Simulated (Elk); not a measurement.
Write the native input for Elk 11.2.3 (patched build) that does the following.

```yaml
Task: single point
Functional: PBE
Potentials_or_basis: APW+lo
rgkmax: 8
k_mesh: 10 × 10 × 6
Occupations: fermi-dirac, width 0.05 eV
Spin: no spin polarisation
tasks: "[0]"
Muffin-tin_radii: Mo 2.37, Hf 2.55 bohr
gmaxvr: 14
lmaxapw: 9
lmaxo: 8
nrmtscf: 1.5
nempty: 8
epspot: 1e-06
epsengy: 1e-05
maxscl: 120
tforce: yes
```

The system is HfMo.

```
Hf Mo
1.0
     1.67120   -2.47247    0.00000
     1.67120    2.47247    0.00000
     0.00000    0.00000    4.44701
Hf Mo
1 1
Direct
  0.00000 0.00000 0.00000
  0.50000 0.50000 0.50000
```

The cell comes from a database or a generator and needn't be the stable form of this composition.

The input as run:

elk.in

```
tasks
  0

xctype
  20

rgkmax
  8.0

gmaxvr
  14.0

lmaxapw
  9

lmaxo
  8

nrmtscf
  1.5

nempty
  8

epspot
  1e-06

epsengy
  1e-05

maxscl
  120

stype
  3

swidth
  0.001837466

tforce
  .true.

sppath
  './'

avec
  3.15811691352 -4.67228548218 0.00000000000
  3.15811691352 4.67228548218 0.00000000000
  0.00000000000 0.00000000000 8.40363286320

atoms
  2
  'Hf.in'
  1
  0.0000000000 0.0000000000 0.0000000000   0.000 0.000 0.000
  'Mo.in'
  1
  0.5000000000 0.5000000000 0.5000000000   0.000 0.000 0.000

ngridk
  10 10 6
```

Hf.in

```
 'Hf'                                       : spsymb
 'hafnium'                                  : spname
  -72.0000                                  : spzn
   325367.3659                              : spmass
  0.235702E-06    2.5500    52.7922    700    : rminsp, rmt, rmaxsp, nrmt
  21                                        : nstsp
   1   0   1   2.00000  T                   : nsp, lsp, ksp, occsp, spcore
   2   0   1   2.00000  T
   2   1   1   2.00000  T
   2   1   2   4.00000  T
   3   0   1   2.00000  T
   3   1   1   2.00000  T
   3   1   2   4.00000  T
   3   2   2   4.00000  T
   3   2   3   6.00000  T
   4   0   1   2.00000  T
   4   1   1   2.00000  T
   4   1   2   4.00000  T
   4   2   2   4.00000  T
   4   2   3   6.00000  T
   4   3   3   6.00000  F
   4   3   4   8.00000  F
   5   0   1   2.00000  F
   5   1   1   2.00000  F
   5   1   2   4.00000  F
   5   2   2   2.00000  F
   6   0   1   2.00000  F
   1                                        : apword
    0.1500   0  F                           : apwe0, apwdm, apwve
   0                                        : nlx
   7                                        : nlorb
   0   2                                    : lorbl, lorbord
    0.1500   0  F                           : lorbe0, lorbdm, lorbve
    0.1500   1  F
   1   2                                    : lorbl, lorbord
    0.1500   0  F                           : lorbe0, lorbdm, lorbve
    0.1500   1  F
   2   2                                    : lorbl, lorbord
    0.1500   0  F                           : lorbe0, lorbdm, lorbve
    0.1500   1  F
   3   2                                    : lorbl, lorbord
    0.1500   0  F                           : lorbe0, lorbdm, lorbve
    0.1500   1  F
   3   2                                    : lorbl, lorbord
    0.1500   0  F                           : lorbe0, lorbdm, lorbve
   -0.5852   0  T
   0   2                                    : lorbl, lorbord
    0.1500   0  F                           : lorbe0, lorbdm, lorbve
   -2.4529   0  T
   1   2                                    : lorbl, lorbord
    0.1500   0  F                           : lorbe0, lorbdm, lorbve
   -1.2221   0  T
```

Mo.in

```
 'Mo'                                       : spsymb
 'molybdenum'                               : spname
  -42.0000                                  : spzn
   174887.9214                              : spmass
  0.308607E-06    2.3700    48.6428    600    : rminsp, rmt, rmaxsp, nrmt
  15                                        : nstsp
   1   0   1   2.00000  T                   : nsp, lsp, ksp, occsp, spcore
   2   0   1   2.00000  T
   2   1   1   2.00000  T
   2   1   2   4.00000  T
   3   0   1   2.00000  T
   3   1   1   2.00000  T
   3   1   2   4.00000  T
   3   2   2   4.00000  T
   3   2   3   6.00000  T
   4   0   1   2.00000  F
   4   1   1   2.00000  F
   4   1   2   4.00000  F
   4   2   2   3.00000  F
   4   2   3   2.00000  F
   5   0   1   1.00000  F
   1                                        : apword
    0.1500   0  F                           : apwe0, apwdm, apwve
   0                                        : nlx
   6                                        : nlorb
   0   2                                    : lorbl, lorbord
    0.1500   0  F                           : lorbe0, lorbdm, lorbve
    0.1500   1  F
   1   2                                    : lorbl, lorbord
    0.1500   0  F                           : lorbe0, lorbdm, lorbve
    0.1500   1  F
   2   2                                    : lorbl, lorbord
    0.1500   0  F                           : lorbe0, lorbdm, lorbve
    0.1500   1  F
   0   2                                    : lorbl, lorbord
    0.1500   0  F                           : lorbe0, lorbdm, lorbve
   -2.3643   0  T
   1   2                                    : lorbl, lorbord
    0.1500   0  F                           : lorbe0, lorbdm, lorbve
   -1.3863   0  T
   2   2                                    : lorbl, lorbord
    0.1500   0  F                           : lorbe0, lorbdm, lorbve
   -0.1404   0  T
```

Potentials or basis: APW+lo.

Launch:

```console
$ OMP_NUM_THREADS=4 elk
```

It gave:

| Item | Value |
| --- | --- |
| Band gap on the k mesh | none (metal or under the smearing width) |
| Density of states at the Fermi level | 2.13 states/eV per cell |

Caveat: with lmaxo under 10 this program's forces and energies of distorted or low-symmetry cells aren't converged.

It took 31 s on 4 threads of Arm Neoverse V2 (shared host), peak memory 0.15 GiB.
